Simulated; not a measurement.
# Mg2NiTe3: one candidate of a structure search, part 3 of 4

Aim: relax a trial structure of Mg2NiTe3 and see where it ends, then test the end with a random kick.

DFT PBE, scalar-relativistic, plane waves, PAW.

### Step 4. Final relaxation

The end of the coarse run is made exact in the group found at a tolerance of 0.06 Å and reduced to its primitive cell. The moments had died out, so spin is switched off.

input.yaml

```yaml
crystal:
  lattice:
    - [4.4391175593, 0.0, 0.0]
    - [-2.2195587797, 3.8443885768, 0.0]
    - [0.0, 0.0, 22.2311228701]
  atoms:
    - { symbol: Mg, position: [0.6666666667, 0.3333333333, 0.278102497] }
    - { symbol: Mg, position: [0.0, 0.0, 0.6333706925] }
    - { symbol: Mg, position: [0.0, 0.0, 0.3666293075] }
    - { symbol: Mg, position: [0.3333333333, 0.6666666667, 0.721897503] }
    - { symbol: Ni, position: [0.3333333333, 0.6666666667, 0.957630751] }
    - { symbol: Ni, position: [0.6666666667, 0.3333333333, 0.042369249] }
    - { symbol: Te, position: [0.6666666667, 0.3333333333, 0.410018788] }
    - { symbol: Te, position: [0.0, 0.0, 0.7652934099] }
    - { symbol: Te, position: [0.3333333333, 0.6666666667, 0.0683413359] }
    - { symbol: Te, position: [0.6666666667, 0.3333333333, 0.9316586641] }
    - { symbol: Te, position: [0.0, 0.0, 0.2347065901] }
    - { symbol: Te, position: [0.3333333333, 0.6666666667, 0.589981212] }
basis:
  ecutwfc: 420
kpoints:
  mp_grid: { grid: [12, 12, 2] }
hamiltonian:
  xc: pbe
scf:
  occupations: { method: gaussian, width: 0.1 }
output:
  forces: true
  stress: true
  eigenvalues: true
relax:
  adjacent_minimum: "off"
  f_tol: 0.01
  max_steps: 80
  cell: { stress_tol: 0.05 }
```

The run is started by

```console
> dft run input.yaml --threads 4 --pin off --max-ram 8192MiB --backend cpu --events-out ev --progress --plain --runs-dir out
```

Output:

```text
Warning: RAYON_NUM_THREADS=4 ignored (pool sized by the plan → 4); use --threads N
Engine: dft, x86_64-unknown-linux-gnu
Pseudopotentials: kind: paw
Pseudopotential: Mg, paw, valence charge 10, recommended cutoff 420 eV (normal), Mg.paw
Pseudopotential: Ni, paw, valence charge 18, recommended cutoff 420 eV (normal), Ni.paw
Pseudopotential: Te, paw, valence charge 16, recommended cutoff 420 eV (normal), Te.paw
Functional definition: PBE
  parameter kappa = 0.804
  parameter beta = 0.06672455060314922
  exchange = pbe_x(kappa = kappa, mu = beta*pi^2/3)
  correlation = pbe_c(beta = beta)
Crystal: 12 atoms, lattice volume = 379.390 Å³
Basis set: ecut = 420 eV, 7461 PW (Γ), exchange–correlation on 60×60×300 points (8 copies of the dense FFT grid, shifted against one another)
Bands: 104, of which v1, the nominal top of the filled ones, is band 86 counted from 1 (85 counted from 0)
Symmetry: 12 space group operations
Space group: P-3m1 (ITA 164), of the structure as read, at distance tolerance 7.2e-5 Å
k-points: 38 of 288
Non-local potential: Mg, projectors of the file, l = 0: 3, l = 1: 2, l = 2: 1
Non-local potential: Ni, projectors of the file, l = 0: 3, l = 1: 2, l = 2: 3, l = 3: 1
Non-local potential: Te, projectors of the file, l = 0: 2, l = 1: 2, l = 2: 2, l = 3: 2
PAW form: soft (Blöchl's): semilocal exchange-correlation on the pseudo side does not see the compensation charge
PAW one-centre angular grid: Mg, 110 points (default); XC on 64 Gauss nodes
PAW one-centre angular grid: Ni, 590 points (default); XC on 64 Gauss nodes
PAW one-centre angular grid: Te, 590 points (default); XC on 64 Gauss nodes
Initial density: superposition of atomic densities (neutral atoms: chi_scale 0, normalization atom), corrected by the library's trained network
Initial wavefunctions: pseudopotential atomic-orbital guess
Functional: x = pbe(κ = 0.804, μ = 0.2195149727645171), c = pbe(β = 0.06672455060314922)
SCF iter   1: F=—  HF=-61260.602490 eV  |F-HF|=—  |Δ(HF+E_count)|=         —  Δρ=2.89e-3  dr2=3.15e-2  ethr=1.77e-3  ⟨swp⟩=7.1  Hψ=15549  notcnv=0  defer=117
preconditioner: auto → LDOS  [metal: Δε(μ)=0.034 eV  Ē_g=7.689 eV  σ=0.100 eV  W_gap=0.19  n_scr=94 (ndim 8)  ℏωp=15.3 eV  f_vac=0.173  D(μ)=4.80/eV (n_scr^D=10)  β→1.0]
SCF iter   2: F=—  HF=-61260.618329 eV  |F-HF|=—  |Δ(HF+E_count)|=   1.58e-2  Δρ=2.71e-3  dr2=9.39e-2  ethr=1.83e-5  ⟨swp⟩=3.0  Hψ=8346  notcnv=0  defer=340
SCF iter   3: F=—  HF=-61260.605094 eV  |F-HF|=—  |Δ(HF+E_count)|=   1.32e-2  Δρ=1.22e-3  dr2=3.88e-2  ethr=1.83e-5  ⟨swp⟩=2.8  Hψ=6171  notcnv=0  defer=340
SCF iter   4: F=—  HF=-61260.598712 eV  |F-HF|=—  |Δ(HF+E_count)|=   6.38e-3  Δρ=4.32e-4  dr2=4.74e-3  ethr=1.83e-5  ⟨swp⟩=2.0  Hψ=4274  notcnv=0  defer=340
SCF iter   5: F=—  HF=-61260.597947 eV  |F-HF|=—  |Δ(HF+E_count)|=   7.66e-4  Δρ=1.33e-4  dr2=6.89e-5  ethr=2.76e-6  ⟨swp⟩=2.0  Hψ=4253  notcnv=0  defer=340
SCF iter   6: F=—  HF=-61260.598146 eV  |F-HF|=—  |Δ(HF+E_count)|=   1.99e-4  Δρ=5.47e-5  dr2=1.23e-5  ethr=4.01e-8  ⟨swp⟩=2.0  Hψ=6701  notcnv=0  defer=160
SCF iter   7: F=—  HF=-61260.598151 eV  |F-HF|=—  |Δ(HF+E_count)|=   4.73e-6  Δρ=1.91e-5  dr2=1.52e-6  ethr=7.14e-9  ⟨swp⟩=2.0  Hψ=4619  notcnv=0  defer=160
SCF iter   8: F=—  HF=-61260.598152 eV  |F-HF|=—  |Δ(HF+E_count)|=   1.27e-6  Δρ=5.13e-6  dr2=1.54e-7  ethr=8.83e-10  ⟨swp⟩=2.0  Hψ=4801  notcnv=0  defer=160
SCF iter   9: F=-61260.598152 eV  HF=-61260.598152 eV  |F-HF|=1.04e-8  |Δ(HF+E_count)|=   8.24e-8  Δρ=1.58e-6  dr2=9.60e-9  ethr=5.81e-11  ⟨swp⟩=12.5  Hψ=20189  notcnv=0
SCF 1 converged in 9 iterations: F = -61260.598152 eV  dr2 = 9.60e-9
relax step   1: F+E_penalty+E_count = -61260.59815192 eV  Δ(F+E_penalty+E_count) = +0.000e0 eV  max|allowed force component| = 1.430e-2 eV/Å  Δτ_max = 0.0000 Å  P = +0.224 GPa  Ω = 379.390 Å³  (9 SCF iters, dr2 threshold 1.00e-7 eV, accepted)
[... from here on, the SCF cycles and remarks between the steps are left out ...]
relax step   2: F+E_penalty+E_count = -61260.60115692 eV  Δ(F+E_penalty+E_count) = -3.005e-3 eV  max|allowed force component| = 8.115e-3 eV/Å  Δτ_max = 0.0281 Å  P = -0.020 GPa  Ω = 384.918 Å³  energy of the carried Pulay correction = -5.860e-4 eV  (8 SCF iters, dr2 threshold 1.90e-7 eV, accepted)
relax step   3: F+E_penalty+E_count = -61260.60204311 eV  Δ(F+E_penalty+E_count) = -8.862e-4 eV  max|allowed force component| = 1.856e-3 eV/Å  Δτ_max = 0.0077 Å  P = -0.008 GPa  Ω = 386.287 Å³  energy of the carried Pulay correction = -7.299e-4 eV  (8 SCF iters, dr2 threshold 1.95e-8 eV, accepted)
relax step   4: F+E_penalty+E_count = -61260.59971742 eV  Δ(F+E_penalty+E_count) = +2.326e-3 eV  max|allowed force component| = 6.581e-2 eV/Å  Δτ_max = 0.0381 Å  P = -0.060 GPa  Ω = 393.084 Å³  energy of the carried Pulay correction = -1.436e-3 eV  (10 SCF iters, dr2 threshold 1.12e-8 eV, rejected (line search))
relax step   5: F+E_penalty+E_count = -61260.60296642 eV  Δ(F+E_penalty+E_count) = -9.233e-4 eV  max|allowed force component| = 6.364e-3 eV/Å  Δτ_max = 0.0248 Å  P = +0.024 GPa  Ω = 389.769 Å³  energy of the carried Pulay correction = -1.093e-3 eV  (11 SCF iters, accepted)
relax step   6: F+E_penalty+E_count = -61260.60301582 eV  Δ(F+E_penalty+E_count) = -4.940e-5 eV  max|allowed force component| = 4.314e-3 eV/Å  Δτ_max = 0.0213 Å  P = +0.005 GPa  Ω = 392.242 Å³  energy of the carried Pulay correction = -1.349e-3 eV  (11 SCF iters, accepted)
relax step   7: F+E_penalty+E_count = -61260.60297178 eV  Δ(F+E_penalty+E_count) = +4.404e-5 eV  max|allowed force component| = 2.193e-3 eV/Å  Δτ_max = 0.0141 Å  P = +0.002 GPa  Ω = 393.200 Å³  energy of the carried Pulay correction = -1.448e-3 eV  (10 SCF iters, accepted)
relax step   8: F+E_penalty+E_count = -61260.60295503 eV  Δ(F+E_penalty+E_count) = +1.676e-5 eV  max|allowed force component| = 5.441e-4 eV/Å  Δτ_max = 0.0109 Å  P = -0.001 GPa  Ω = 393.569 Å³  energy of the carried Pulay correction = -1.486e-3 eV  (11 SCF iters, accepted)
relax step   9: F+E_penalty+E_count = -61260.60433281 eV  Δ(F+E_penalty+E_count) = -1.378e-3 eV  max|allowed force component| = 6.369e-4 eV/Å  Δτ_max = 0.0000 Å  P = -0.003 GPa  Ω = 393.569 Å³  stress off target by 6.14e-3 GPa  SCF on the basis re-selected at this cell (its energy is not comparable with the rows above)  (9 SCF iters)
basis re-selected at this cell: Δ(F+E_penalty+E_count) = -1.378e-3 eV, ΔP = -0.002 GPa vs the last step (what re-selecting the basis moved, of the pressure what is left beyond the Pulay correction that the steps carried, after the strain that the cell walked since its last selection, with what the two solves' SCF thresholds leave and, on support functions, any second-order correction that the steps lacked; it is no measure of the basis error at this ecutwfc). The dense FFT grid was sized anew with the basis: this SCF ran on 30×30×160 points, the steps before it on 30×30×150, so part of this shift can come from that change (see relax.cell in the input reference). This SCF's stress stands 6.14e-3 GPa from its target on what of the cell is left free (relax.cell.stress_tol is 5.00e-2 GPa) and its largest allowed force component is 6.37e-4 eV/Å (relax.f_tol is 1.00e-2 eV/Å): within both
SCF converged after 9 iterations
Free energy (F): -61260.604333 eV
Harris-Foulkes:  -61260.604333 eV  (|F-HF|=1.21e-9)
Internal energy: -61260.580539 eV  (E = F + TS)
E sigma→0 (E₀):  -61260.592436 eV
Entropy (-TS):   -0.023793 eV (-1.983 meV/atom)
Fermi energy:    5.815802 eV
--- Per-component energies (eV) ---
  E_band       = -4264.326436
  E_kinetic    = 1950.614283
  E_local      = -36733.278404  (includes V_loc(G=0)·N_el)
  E_nonlocal   = -190.716309
  E_hartree    = 17584.263837
  E_xc         = -1026.930236
  E_vxc        = -987.128820  (∫ρ·V_xc dr)
  E_paw        = -32419.688271  (= ΣΔE_a)
  E_vpaw       = -3472.343943  (= ΣTr[D̂ρ^β])
  E_aug_tail   = -0.000064  (compensation charges beyond the density's cutoff)
  E_ewald      = -10424.845376
  E_smearing   = -0.023793  (= −TS)
  E_closure    = -0.000000  (closes the sum)
  Σ components = -61260.604333   (vs F -61260.604333, Δ=0.00e0)
--- Forces (eV/Å), atoms counted from 1 ---
  atom   1  Mg    -0.00000000    -0.00000000    -0.00041357
  atom   2  Mg    -0.00000000    -0.00000000     0.00006259
  atom   3  Mg     0.00000000     0.00000000    -0.00006259
  atom   4  Mg     0.00000000     0.00000000     0.00041357
  atom   5  Ni    -0.00000000    -0.00000000     0.00027102
  atom   6  Ni     0.00000000     0.00000000    -0.00027102
  atom   7  Te     0.00000000     0.00000000    -0.00063686
  atom   8  Te     0.00000000     0.00000000    -0.00021964
  atom   9  Te    -0.00000000    -0.00000000    -0.00021108
  atom  10  Te     0.00000000     0.00000000     0.00021108
  atom  11  Te    -0.00000000    -0.00000000     0.00021964
  atom  12  Te    -0.00000000    -0.00000000     0.00063686
  max |Σ_I F_I| component: 1.65e-17 eV/Å
--- Stress (GPa, compression-positive) ---
       -0.001754      -0.000000      -0.000000
       -0.000000      -0.001754      -0.000000
       -0.000000      -0.000000      -0.006142
  P = ⅓ Tr σ = -0.0032 GPa (-0.032 kbar)
--- Band table (eV; the first three rows and the last of 38) ---
  k-point 0: bands = ["-97.0559", "-97.0555", "-70.4211", "-70.4211", "-70.4173", "-70.4173", "-57.6795", "-57.6769", "-57.3743", "-57.3743", "-57.3717", "-57.3717", "-37.1822", "-37.1822", "-37.1748", "-37.1748", "-37.1748", "-37.1748", "-37.1747", "-37.1747", "-37.1683", "-37.1683", "-37.1683", "-37.1683", "-31.1885", "-31.1881", "-31.1672", "-31.1672", "-31.1647", "-31.1647", "-31.1454", "-31.1454", "-31.1451", "-31.1451", "-30.5400", "-30.5400", "-30.5342", "-30.5342", "-30.5342", "-30.5342", "-30.5335", "-30.5335", "-30.5280", "-30.5280", "-30.5279", "-30.5279", "-30.5228", "-30.5228", "-30.5228", "-30.5228", "-30.5169", "-30.5169", "-30.5168", "-30.5168", "-6.2305", "-5.7096", "-5.6929", "-5.3151", "-5.2659", "-5.2114", "1.4310", "1.6309", "2.0067", "2.6601", "2.7381", "2.7381", "2.8066", "2.8066", "3.7970", "4.1538", "4.1538", "4.1656", "4.2153", "4.2153", "4.2194", "4.2254", "4.2254", "4.5883", "4.5883", "4.6007", "4.6007", "4.6455", "4.6455", "6.1874", "6.1874", "6.6457", "6.9738", "6.9738", "7.6328", "7.8680", "7.8833", "8.0479", "8.2805", "8.7396", "9.8188", "9.9662", "9.9662", "9.9868", "9.9868", "10.0398", "10.3387", "10.3387", "10.4063", "10.4063"]
[... 3 lines left out ...]
--- Relaxed structure (8 steps of the walk, 7 accepted, 1 SCFs on fresh bases) ---
  F+E_penalty+E_count = -61260.60433281 eV   max|allowed force component| = 6.369e-4 eV/Å   (the final SCF, on the basis selected at the relaxed cell)
  cell:  # Å, volume = 393.5690 Å³
    - [4.452547855610336, 2.8954839333353692e-11, 9.71748551875393e-18]
    - [-2.2262739278302437, 3.856019554510001, -4.8587427593769675e-18]
    - [4.866521592823019e-17, 3.164380496505773e-28, 22.923086348027844]
  atoms:
    - { symbol: Mg, position: [0.6666666666666666, 0.3333333333333333, 0.27814872128432977] }
    - { symbol: Mg, position: [7.366607118935474e-19, -2.2954939779145984e-33, 0.6356655364215218] }
    - { symbol: Mg, position: [-7.366607118935486e-19, 1.2184047873306753e-33, 0.3643344635784781] }
    - { symbol: Mg, position: [0.33333333333333326, 0.6666666666666666, 0.7218512787156701] }
    - { symbol: Ni, position: [0.33333333333333326, 0.6666666666666666, 0.9588548169046208] }
    - { symbol: Ni, position: [0.6666666666666666, 0.3333333333333333, 0.04114518309537894] }
    - { symbol: Te, position: [0.6666666666666666, 0.3333333333333333, 0.40608021932261024] }
    - { symbol: Te, position: [-5.406983464266395e-19, 1.448419893106327e-32, 0.7636090275328656] }
    - { symbol: Te, position: [0.33333333333333326, 0.6666666666666666, 0.06614905965630082] }
    - { symbol: Te, position: [0.6666666666666666, 0.3333333333333333, 0.9338509403436992] }
    - { symbol: Te, position: [5.406983464266391e-19, -1.5895269266010622e-32, 0.23639097246713434] }
    - { symbol: Te, position: [0.33333333333333326, 0.6666666666666666, 0.5939197806773896] }
```

Wall time 7.4 min (4 threads of Intel Xeon at 2.50GHz (Skylake/Cascade Lake), shared host); peak memory 1.8 GiB.

The steps of the relaxation:

| step | energy from step 1 (eV/cell) | largest force component (eV/Å) | pressure (GPa) | volume (Å³) |
| --- | --- | --- | --- | --- |
| 1 | 0.0000 | 0.0143 | 0.22 | 379.39 |
| 2 | -0.0030 | 0.0081 | -0.02 | 384.92 |
| 3 | -0.0039 | 0.0019 | -0.01 | 386.29 |
| 4 | -0.0016 | 0.0658 | -0.06 | 393.08 |
| 5 | -0.0048 | 0.0064 | 0.02 | 389.77 |
| 6 | -0.0049 | 0.0043 | 0.01 | 392.24 |
| 7 | -0.0048 | 0.0022 | 0.00 | 393.20 |
| 8 | -0.0048 | 0.0005 | 0.00 | 393.57 |
| 9 | -0.0062 | 0.0006 | 0.00 | 393.57 |

Step 1 is the start. Step 9 repeats the geometry before it on a plane-wave basis chosen anew for that cell, so its energy need not be comparable with the rows above. Step 4 was tried and not accepted.

|  | before | after | change |
| --- | --- | --- | --- |
| a (Å) | 4.439 | 4.453 | +0.3 % |
| b (Å) | 4.439 | 4.453 | +0.3 % |
| c (Å) | 22.231 | 22.923 | +3.1 % |
| volume (Å³/atom) | 31.62 | 32.80 | +3.7 % |
| shortest distance (Å) | 2.461 | 2.460 | -0.1 % |
| space group (0.01 Å) | P-3m1 | P-3m1 | same |

The run keeps the 12 symmetry operations of the start, so it could not have lowered the symmetry.

### Step 5. Changed: mp_grid.grid [8, 8, 1], chi_scale 0.3

input.yaml

```yaml
crystal:
  lattice:
    - [4.4525478556, 0.0, 0.0]
    - [-2.2262739278, 3.8560195545, 0.0]
    - [0.0, 0.0, 22.923086348]
  atoms:
    - { symbol: Mg, position: [0.6666666667, 0.3333333333, 0.2781487213] }
    - { symbol: Mg, position: [0.0, 0.0, 0.6356655364] }
    - { symbol: Mg, position: [0.0, 0.0, 0.3643344636] }
    - { symbol: Mg, position: [0.3333333333, 0.6666666667, 0.7218512787] }
    - { symbol: Ni, position: [0.3333333333, 0.6666666667, 0.9588548169] }
    - { symbol: Ni, position: [0.6666666667, 0.3333333333, 0.0411451831] }
    - { symbol: Te, position: [0.6666666667, 0.3333333333, 0.4060802193] }
    - { symbol: Te, position: [0.0, 0.0, 0.7636090275] }
    - { symbol: Te, position: [0.3333333333, 0.6666666667, 0.0661490597] }
    - { symbol: Te, position: [0.6666666667, 0.3333333333, 0.9338509403] }
    - { symbol: Te, position: [0.0, 0.0, 0.2363909725] }
    - { symbol: Te, position: [0.3333333333, 0.6666666667, 0.5939197807] }
basis:
  ecutwfc: 420
kpoints:
  mp_grid: { grid: [8, 8, 1] }
hamiltonian:
  xc: pbe
scf:
  occupations: { method: gaussian, width: 0.1 }
  initial_density: { chi_scale: 0.3 }
output:
  forces: true
  eigenvalues: true
  stress: true
```

The run is started by

```console
> dft run input.yaml --threads 4 --pin off --max-ram 8192MiB --backend cpu --events-out ev --progress --plain --runs-dir out
```

Output (excerpt; [...] marks lines left out):

```text
Warning: RAYON_NUM_THREADS=4 ignored (pool sized by the plan → 4); use --threads N
[...]
[... 5 set-up lines as earlier in the session ...]
[...]
Crystal: 12 atoms, lattice volume = 393.569 Å³
[...]
  atom   5  Ni     0.00000000    -0.00000000     0.03859091
  atom   6  Ni     0.00000000     0.00000000    -0.03859091
  atom   7  Te     0.00000000     0.00000000    -0.00057341
  atom   8  Te    -0.00000000     0.00000000    -0.00036003
[...]
--- Stress (GPa, compression-positive) ---
        0.007315       0.000000      -0.000000
        0.000000       0.007315      -0.000000
       -0.000000      -0.000000      -0.034855
  P = ⅓ Tr σ = -0.0067 GPa (-0.067 kbar)
--- Band table (eV; the first three rows and the last of 10) ---
[...]
```

It took 24 s on 4 threads of Intel Xeon at 2.50GHz (Skylake/Cascade Lake), shared host; peak memory 1.2 GiB.

| run | ending | energy change | pressure (GPa) | gap (eV) | force (eV/Å) | cycles | time |
| --- | --- | --- | --- | --- | --- | --- | --- |
| step 4 | converged | 0 | 0.0 | 0.00 | 0.00 | - | 7.4 min |
| variant | converged | -0.3 meV/atom | 0.0 | 0.00 | 0.04 | 17 | 24 s |

Changing the k-point mesh and start moves the energy by -0.3 meV/atom, and the largest force goes from 0.00 to 0.04 eV/Å. Sampling errors of the energy have no fixed sign.

### Step 6. Reference for the kick test

input.yaml

```yaml
crystal:
  lattice:
    - [4.4525478556, 0.0, 0.0]
    - [-2.2262739278, 3.8560195545, 0.0]
    - [0.0, 0.0, 22.923086348]
  atoms:
    - { symbol: Mg, position: [0.6666666667, 0.3333333333, 0.2781487213] }
    - { symbol: Mg, position: [0.0, 0.0, 0.6356655364] }
    - { symbol: Mg, position: [1.0, 0.0, 0.3643344636] }
    - { symbol: Mg, position: [0.3333333333, 0.6666666667, 0.7218512787] }
    - { symbol: Ni, position: [0.3333333333, 0.6666666667, 0.9588548169] }
    - { symbol: Ni, position: [0.6666666667, 0.3333333333, 0.0411451831] }
    - { symbol: Te, position: [0.6666666667, 0.3333333333, 0.4060802193] }
    - { symbol: Te, position: [1.0, 0.0, 0.7636090275] }
    - { symbol: Te, position: [0.3333333333, 0.6666666667, 0.0661490597] }
    - { symbol: Te, position: [0.6666666667, 0.3333333333, 0.9338509403] }
    - { symbol: Te, position: [0.0, 1.0, 0.2363909725] }
    - { symbol: Te, position: [0.3333333333, 0.6666666667, 0.5939197807] }
basis:
  ecutwfc: 420
kpoints:
  mp_grid: { grid: [6, 6, 1] }
hamiltonian:
  xc: pbe
scf:
  occupations: { method: gaussian, width: 0.2 }
  lower_state_search: "off"
output:
  forces: true
  stress: true
  eigenvalues: true
```

The run is started by

```console
> dft run input.yaml --threads 4 --pin off --max-ram 8192MiB --backend cpu --events-out ev --progress --plain --runs-dir out
```

Output (excerpt; [...] marks lines left out):

```text
[...]
SCF converged after 9 iterations
Free energy (F): -61260.635518 eV
[...]
E sigma→0 (E₀):  -61260.598680 eV
Entropy (-TS):   -0.073676 eV (-6.140 meV/atom)
Fermi energy:    5.812617 eV
[...]
--- Forces (eV/Å), atoms counted from 1 ---
  atom   1  Mg    -0.00000000    -0.00000000    -0.00126215
  atom   2  Mg     0.00000000    -0.00000000    -0.00011494
  atom   3  Mg    -0.00000000     0.00000000     0.00011494
[...]
  atom   5  Ni     0.00000000    -0.00000000     0.00742544
  atom   6  Ni    -0.00000000     0.00000000    -0.00742544
  atom   7  Te     0.00000000     0.00000000    -0.00203968
  atom   8  Te    -0.00000000     0.00000000    -0.00101971
[...]
--- Stress (GPa, compression-positive) ---
        0.012400       0.000000      -0.000000
        0.000000       0.012400      -0.000000
       -0.000000      -0.000000      -0.005934
  P = ⅓ Tr σ = 0.0063 GPa (0.063 kbar)
--- Band table (eV; the first three rows and the last of 7) ---
[...]
```

It took 9 s on 4 threads of Intel Xeon at 2.50GHz (Skylake/Cascade Lake), shared host; peak memory 1.2 GiB.

The cell holds 12 atoms.

(Part 3 of 4 ends here.)
